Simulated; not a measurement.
# H4C2O: structure and electronic properties

Aim: for H4C2O, find the equilibrium cell and compute bands, density of states and charges.

A COD entry behind a cell of this session may itself be a prediction, so a difference from it is no test against experiment.

Computed with an electronic-structure code (DFT PBE+D3(BJ), scalar-relativistic, plane waves, PAW, unless a step's input says otherwise).

**1. The starting structure**

The structure is monoclinic, space group P2_1/c (No. 14). The conventional cell has a = 4.645 Å, b = 8.407 Å, c = 7.432 Å, α = 90.00°, β = 117.99°, γ = 90.00°. Around H (site symmetry 1) lie 1 C at 0.96 Å. H (site symmetry 1) has 1 C at 0.93 Å as nearest neighbours. H (site symmetry 1) has 1 C at 0.98 Å as nearest neighbours. C (site symmetry 1) is surrounded by 2 H at 0.93 to 0.96 Å. C (site symmetry 1) has 2 H at 0.93 to 0.98 Å as nearest neighbours. Around O (site symmetry 1) lie 2 C at 1.43 Å.

Coordinates:

```cif
data_structure
_symmetry_space_group_name_H-M 'P 1'
_symmetry_Int_Tables_number 1
_cell_length_a 4.6450
_cell_length_b 8.4070
_cell_length_c 7.4320
_cell_angle_alpha 90.000
_cell_angle_beta 117.989
_cell_angle_gamma 90.000
_cell_volume 256.28
loop_
_atom_site_label
_atom_site_type_symbol
_atom_site_fract_x
_atom_site_fract_y
_atom_site_fract_z
_atom_site_occupancy
H1 H 0.83600 0.61400 0.58600 1
H2 H 0.16400 0.11400 0.91400 1
H3 H 0.16400 0.38600 0.41400 1
H4 H 0.83600 0.88600 0.08600 1
H5 H 0.91500 0.45800 0.74600 1
H6 H 0.08500 0.95800 0.75400 1
H7 H 0.08500 0.54200 0.25400 1
H8 H 0.91500 0.04200 0.24600 1
H9 H 0.58000 0.56600 0.86000 1
H10 H 0.42000 0.06600 0.64000 1
H11 H 0.42000 0.43400 0.14000 1
H12 H 0.58000 0.93400 0.36000 1
H13 H 0.51900 0.71900 0.69900 1
H14 H 0.48100 0.21900 0.80100 1
H15 H 0.48100 0.28100 0.30100 1
H16 H 0.51900 0.78100 0.19900 1
C1 C 0.85020 0.56270 0.70580 1
C2 C 0.14980 0.06270 0.79420 1
C3 C 0.14980 0.43730 0.29420 1
C4 C 0.85020 0.93730 0.20580 1
C5 C 0.64640 0.63540 0.78040 1
C6 C 0.35360 0.13540 0.71960 1
C7 C 0.35360 0.36460 0.21960 1
C8 C 0.64640 0.86460 0.28040 1
O1 O 0.98780 0.67170 0.87210 1
O2 O 0.01220 0.17170 0.62790 1
O3 O 0.01220 0.32830 0.12790 1
O4 O 0.98780 0.82830 0.37210 1
```

Source of the structure: the Crystallography Open Database.

**2. A first look at the start**

input.yaml

```yaml
crystal:
  lattice:
    - [4.645, 0.0, 0.0]
    - [0.0, 8.407, 0.0]
    - [-3.487808544, 0.0, 6.5627588661]
  atoms:
    - { symbol: H, position: [0.836, 0.614, 0.586] }
    - { symbol: H, position: [0.164, 0.114, 0.914] }
    - { symbol: H, position: [0.164, 0.386, 0.414] }
    - { symbol: H, position: [0.836, 0.886, 0.086] }
    - { symbol: H, position: [0.915, 0.458, 0.746] }
    - { symbol: H, position: [0.085, 0.958, 0.754] }
    - { symbol: H, position: [0.085, 0.542, 0.254] }
    - { symbol: H, position: [0.915, 0.042, 0.246] }
    - { symbol: H, position: [0.58, 0.566, 0.86] }
    - { symbol: H, position: [0.42, 0.066, 0.64] }
    - { symbol: H, position: [0.42, 0.434, 0.14] }
    - { symbol: H, position: [0.58, 0.934, 0.36] }
    - { symbol: H, position: [0.519, 0.719, 0.699] }
    - { symbol: H, position: [0.481, 0.219, 0.801] }
    - { symbol: H, position: [0.481, 0.281, 0.301] }
    - { symbol: H, position: [0.519, 0.781, 0.199] }
    - { symbol: C, position: [0.8502, 0.5627, 0.7058] }
    - { symbol: C, position: [0.1498, 0.0627, 0.7942] }
    - { symbol: C, position: [0.1498, 0.4373, 0.2942] }
    - { symbol: C, position: [0.8502, 0.9373, 0.2058] }
    - { symbol: C, position: [0.6464, 0.6354, 0.7804] }
    - { symbol: C, position: [0.3536, 0.1354, 0.7196] }
    - { symbol: C, position: [0.3536, 0.3646, 0.2196] }
    - { symbol: C, position: [0.6464, 0.8646, 0.2804] }
    - { symbol: O, position: [0.9878, 0.6717, 0.8721] }
    - { symbol: O, position: [0.0122, 0.1717, 0.6279] }
    - { symbol: O, position: [0.0122, 0.3283, 0.1279] }
    - { symbol: O, position: [0.9878, 0.8283, 0.3721] }
basis:
  ecutwfc: 420
kpoints:
  mp_grid: { grid: [4, 2, 4] }
hamiltonian:
  xc: pbe
  dispersion: d3bj
scf:
  occupations: { method: gaussian, width: 0.1 }
output:
  forces: true
  stress: true
  eigenvalues: true
```

Started as:

```bash
$ dft run input.yaml --threads 8 --pin off --max-ram 22528MiB --backend cpu --events-out ev --progress --plain --runs-dir out
```

Output:

```text
Warning: RAYON_NUM_THREADS=8 ignored (pool sized by the plan → 8); use --threads N
Engine: dft, aarch64-unknown-linux-gnu
Pseudopotentials: kind: paw
Pseudopotential: H, paw, valence charge 1, recommended cutoff 420 eV (normal), H.paw
Pseudopotential: C, paw, valence charge 4, recommended cutoff 420 eV (normal), C.paw
Pseudopotential: O, paw, valence charge 6, recommended cutoff 420 eV (normal), O.paw
Functional definition: PBE
  parameter kappa = 0.804
  parameter beta = 0.06672455060314922
  exchange = pbe_x(kappa = kappa, mu = beta*pi^2/3)
  correlation = pbe_c(beta = beta)
Crystal: 28 atoms, lattice volume = 256.279 Å³
Basis set: ecut = 420 eV, 5007 PW (Γ), exchange–correlation on 64×120×100 points (8 copies of the dense FFT grid, shifted against one another)
Bands: 64, of which v1, the nominal top of the filled ones, is band 36 counted from 1 (35 counted from 0)
Symmetry: 4 space group operations
Space group: P21/c (ITA 14), of the structure as read, at distance tolerance 6.4e-5 Å
k-points: 20 of 32
Non-local potential: H, projectors of the file, l = 0: 2, l = 1: 1
Non-local potential: C, projectors of the file, l = 0: 2, l = 1: 2, l = 2: 1
Non-local potential: O, projectors of the file, l = 0: 2, l = 1: 2, l = 2: 1
PAW form: soft (Blöchl's): semilocal exchange-correlation on the pseudo side does not see the compensation charge
PAW one-centre angular grid: H, 110 points (default); XC on 64 Gauss nodes
PAW one-centre angular grid: C, 110 points (default); XC on 64 Gauss nodes
PAW one-centre angular grid: O, 110 points (default); XC on 64 Gauss nodes
Initial density: superposition of atomic densities (neutral atoms: chi_scale 0, normalization atom), corrected by the library's trained network
Initial wavefunctions: pseudopotential atomic-orbital guess
Functional: x = pbe(κ = 0.804, μ = 0.2195149727645171), c = pbe(β = 0.06672455060314922)
SCF iter   1: F=—  HF=-4520.322368 eV  |F-HF|=—  |Δ(HF+E_count)|=         —  Δρ=9.40e-3  dr2=9.60e-2  ethr=1.77e-3  ⟨swp⟩=6.0  Hψ=5919  notcnv=0  defer=118
preconditioner: auto → Resta (q_TF=auto, 2.208 Å⁻¹)  ε∞=2.3  [insulator: Δε(μ)=5.892 eV  Ē_g=17.144 eV  σ=0.100 eV  W_gap=1.00  n_scr=48 (ndim 8)  ℏωp=19.7 eV  f_vac=0.188  D(μ)=0.00/eV (n_scr^D=0)  ε∞_Penn≈2.3]
SCF iter   2: F=—  HF=-4520.301059 eV  |F-HF|=—  |Δ(HF+E_count)|=   2.13e-2  Δρ=4.43e-3  dr2=2.33e-2  ethr=1.33e-4  ⟨swp⟩=1.1  Hψ=1555  notcnv=0  defer=158
SCF iter   3: F=—  HF=-4520.297710 eV  |F-HF|=—  |Δ(HF+E_count)|=   3.35e-3  Δρ=1.28e-3  dr2=3.48e-3  ethr=3.23e-5  ⟨swp⟩=3.0  Hψ=1610  notcnv=0
automatic band count: iteration 3 solves 45 bands in place of 64: the levels show a gap, and the empty bands left out lie too high to hold charge; the band table lists the bands solved (type scf.n_extra_bands for more)
SCF iter   4: F=—  HF=-4520.297228 eV  |F-HF|=—  |Δ(HF+E_count)|=   4.82e-4  Δρ=3.26e-4  dr2=2.63e-4  ethr=4.83e-6  ⟨swp⟩=2.0  Hψ=1565  notcnv=0
SCF iter   5: F=—  HF=-4520.297364 eV  |F-HF|=—  |Δ(HF+E_count)|=   1.37e-4  Δρ=1.21e-4  dr2=3.57e-5  ethr=3.65e-7  ⟨swp⟩=2.0  Hψ=1363  notcnv=0
SCF iter   6: F=—  HF=-4520.297283 eV  |F-HF|=—  |Δ(HF+E_count)|=   8.10e-5  Δρ=3.62e-5  dr2=2.10e-6  ethr=4.96e-8  ⟨swp⟩=2.7  Hψ=1541  notcnv=0
SCF iter   7: F=—  HF=-4520.297285 eV  |F-HF|=—  |Δ(HF+E_count)|=   1.75e-6  Δρ=9.67e-6  dr2=2.16e-7  ethr=2.91e-9  ⟨swp⟩=2.0  Hψ=1489  notcnv=0
SCF iter   8: F=-4520.297285 eV  HF=-4520.297285 eV  |F-HF|=1.18e-8  |Δ(HF+E_count)|=   4.58e-8  Δρ=2.37e-6  dr2=1.09e-8  ethr=1.39e-10  ⟨swp⟩=10.4  Hψ=4147  notcnv=0
SCF 1 converged in 8 iterations: F = -4520.297285 eV  dr2 = 1.09e-8
SCF converged after 8 iterations
Free energy (F): -4520.297285 eV
Harris-Foulkes:  -4520.297285 eV  (|F-HF|=1.18e-8)
Internal energy: -4520.297285 eV  (E = F + TS)
E sigma→0 (E₀):  -4520.297285 eV
Fermi energy:    2.109350 eV
--- Per-component energies (eV) ---
  E_band       = -576.973260
  E_kinetic    = 1719.366172
  E_local      = -4850.227449  (includes V_loc(G=0)·N_el)
  E_nonlocal   = 456.927339
  E_hartree    = 1685.438883
  E_xc         = -839.014340
  E_vxc        = -1057.266071  (∫ρ·V_xc dr)
  E_paw        = -1442.643864  (= ΣΔE_a)
  E_vpaw       = -216.633139  (= ΣTr[D̂ρ^β])
  E_aug_tail   = -0.016934  (compensation charges beyond the density's cutoff)
  E_ewald      = -1248.768179
  E_disp       = -1.358912  (pairwise vdW)
  E_smearing   = -0.000000  (= −TS)
  E_closure    = -0.000000  (closes the sum)
  Σ components = -4520.297285   (vs F -4520.297285, Δ=0.00e0)
--- Forces (eV/Å), atoms counted from 1 ---
  atom   1  H      2.56028339     1.96210302    -5.28098997
  atom   2  H     -2.56028339     1.96210302     5.28098997
  atom   3  H     -2.56028339    -1.96210302     5.28098997
  atom   4  H      2.56028339    -1.96210302    -5.28098997
  atom   5  H      1.72059098    -7.97915993     1.84177968
  atom   6  H     -1.72059098    -7.97915993    -1.84177968
  atom   7  H     -1.72059098     7.97915993    -1.84177968
  atom   8  H      1.72059098     7.97915993     1.84177968
  atom   9  H     -3.30973740    -2.71366424     2.90591383
  atom  10  H      3.30973740    -2.71366424    -2.90591383
  atom  11  H      3.30973740     2.71366424    -2.90591383
  atom  12  H     -3.30973740     2.71366424     2.90591383
  atom  13  H     -3.32380078     6.12050177    -4.39189307
  atom  14  H      3.32380078     6.12050177     4.39189307
  atom  15  H      3.32380078    -6.12050177     4.39189307
  atom  16  H     -3.32380078    -6.12050177    -4.39189307
  atom  17  C     -2.71217929     4.84713761     2.04868759
  atom  18  C      2.71217929     4.84713761    -2.04868759
  atom  19  C      2.71217929    -4.84713761    -2.04868759
  atom  20  C     -2.71217929    -4.84713761     2.04868759
  atom  21  C      4.90141433    -2.70784191     1.76591356
  atom  22  C     -4.90141433    -2.70784191    -1.76591356
  atom  23  C     -4.90141433     2.70784191    -1.76591356
  atom  24  C      4.90141433     2.70784191     1.76591356
  atom  25  O      0.16918731     0.44733609     1.13837346
  atom  26  O     -0.16918731     0.44733609    -1.13837346
  atom  27  O     -0.16918731    -0.44733609    -1.13837346
  atom  28  O      0.16918731    -0.44733609     1.13837346
  max |Σ_I F_I| component: 2.00e-15 eV/Å
--- Stress (GPa, compression-positive) ---
       15.183697       0.000000      -5.446175
        0.000000      36.019361      -0.000000
       -5.446170      -0.000000      24.113996
  P = ⅓ Tr σ = 25.1057 GPa (251.057 kbar)
--- Band table (eV; the first three rows and the last of 20) ---
  k-point 0: bands = ["-21.8140", "-21.7679", "-21.7474", "-21.7291", "-12.1427", "-11.9834", "-11.9766", "-11.8890", "-10.8030", "-10.7670", "-10.7435", "-10.6349", "-8.6622", "-8.3672", "-8.3009", "-8.1111", "-7.1847", "-6.6699", "-6.5512", "-6.5345", "-4.9107", "-4.9048", "-4.7926", "-4.7251", "-4.4487", "-4.4164", "-4.3121", "-4.2983", "-2.4950", "-2.3999", "-2.2524", "-2.2296", "-1.2128", "-1.0133", "-0.9439", "-0.8564", "5.3976", "5.4376", "5.6698", "5.9679", "6.5133", "6.7097", "6.7475", "7.1205", "7.2524"]
  k-point 1: bands = ["-21.8059", "-21.7726", "-21.7460", "-21.7338", "-12.1555", "-12.0499", "-11.9342", "-11.8560", "-10.8105", "-10.7586", "-10.7291", "-10.6448", "-8.6566", "-8.4833", "-8.2105", "-8.1004", "-7.0593", "-6.6706", "-6.6241", "-6.5732", "-4.9145", "-4.8751", "-4.8397", "-4.7497", "-4.4100", "-4.3863", "-4.3619", "-4.2638", "-2.4727", "-2.3926", "-2.2773", "-2.2493", "-1.1883", "-1.0477", "-0.9276", "-0.8644", "5.2362", "5.4412", "5.6419", "6.2262", "6.4799", "6.5235", "6.5892", "6.9771", "7.5739"]
  k-point 2: bands = ["-21.7877", "-21.7877", "-21.7414", "-21.7414", "-12.1321", "-12.1321", "-11.8677", "-11.8677", "-10.7920", "-10.7920", "-10.6769", "-10.6769", "-8.6062", "-8.6062", "-8.1211", "-8.1211", "-6.8157", "-6.8157", "-6.6447", "-6.6447", "-4.8967", "-4.8967", "-4.8132", "-4.8132", "-4.3880", "-4.3880", "-4.2992", "-4.2992", "-2.4159", "-2.4159", "-2.2876", "-2.2876", "-1.1224", "-1.1224", "-0.8929", "-0.8929", "5.2238", "5.2238", "6.0262", "6.0262", "6.4481", "6.4481", "6.6633", "6.6633", "8.0870"]
  k-point 19: bands = ["-21.7779", "-21.7779", "-21.7275", "-21.7275", "-12.0330", "-12.0330", "-11.9850", "-11.9850", "-11.0639", "-11.0639", "-10.8866", "-10.8866", "-8.4248", "-8.4248", "-8.1661", "-8.1661", "-6.5027", "-6.5027", "-6.3468", "-6.3468", "-5.0125", "-5.0125", "-4.7769", "-4.7769", "-4.2545", "-4.2545", "-4.1979", "-4.1979", "-2.5351", "-2.5351", "-2.3877", "-2.3877", "-1.1281", "-1.1281", "-0.9587", "-0.9587", "5.6984", "5.6984", "5.9026", "5.9026", "6.9223", "6.9223", "7.1896", "7.1896", "7.9431"]
```

It took 3.1 s on 8 threads of Arm Neoverse V1, shared host; peak memory 1.1 GiB.

Read-out: pressure 25.1 GPa, largest force 8.37 eV/Å, gap on this mesh 5.91 eV. 

(Part 1 of 4 ends here.)
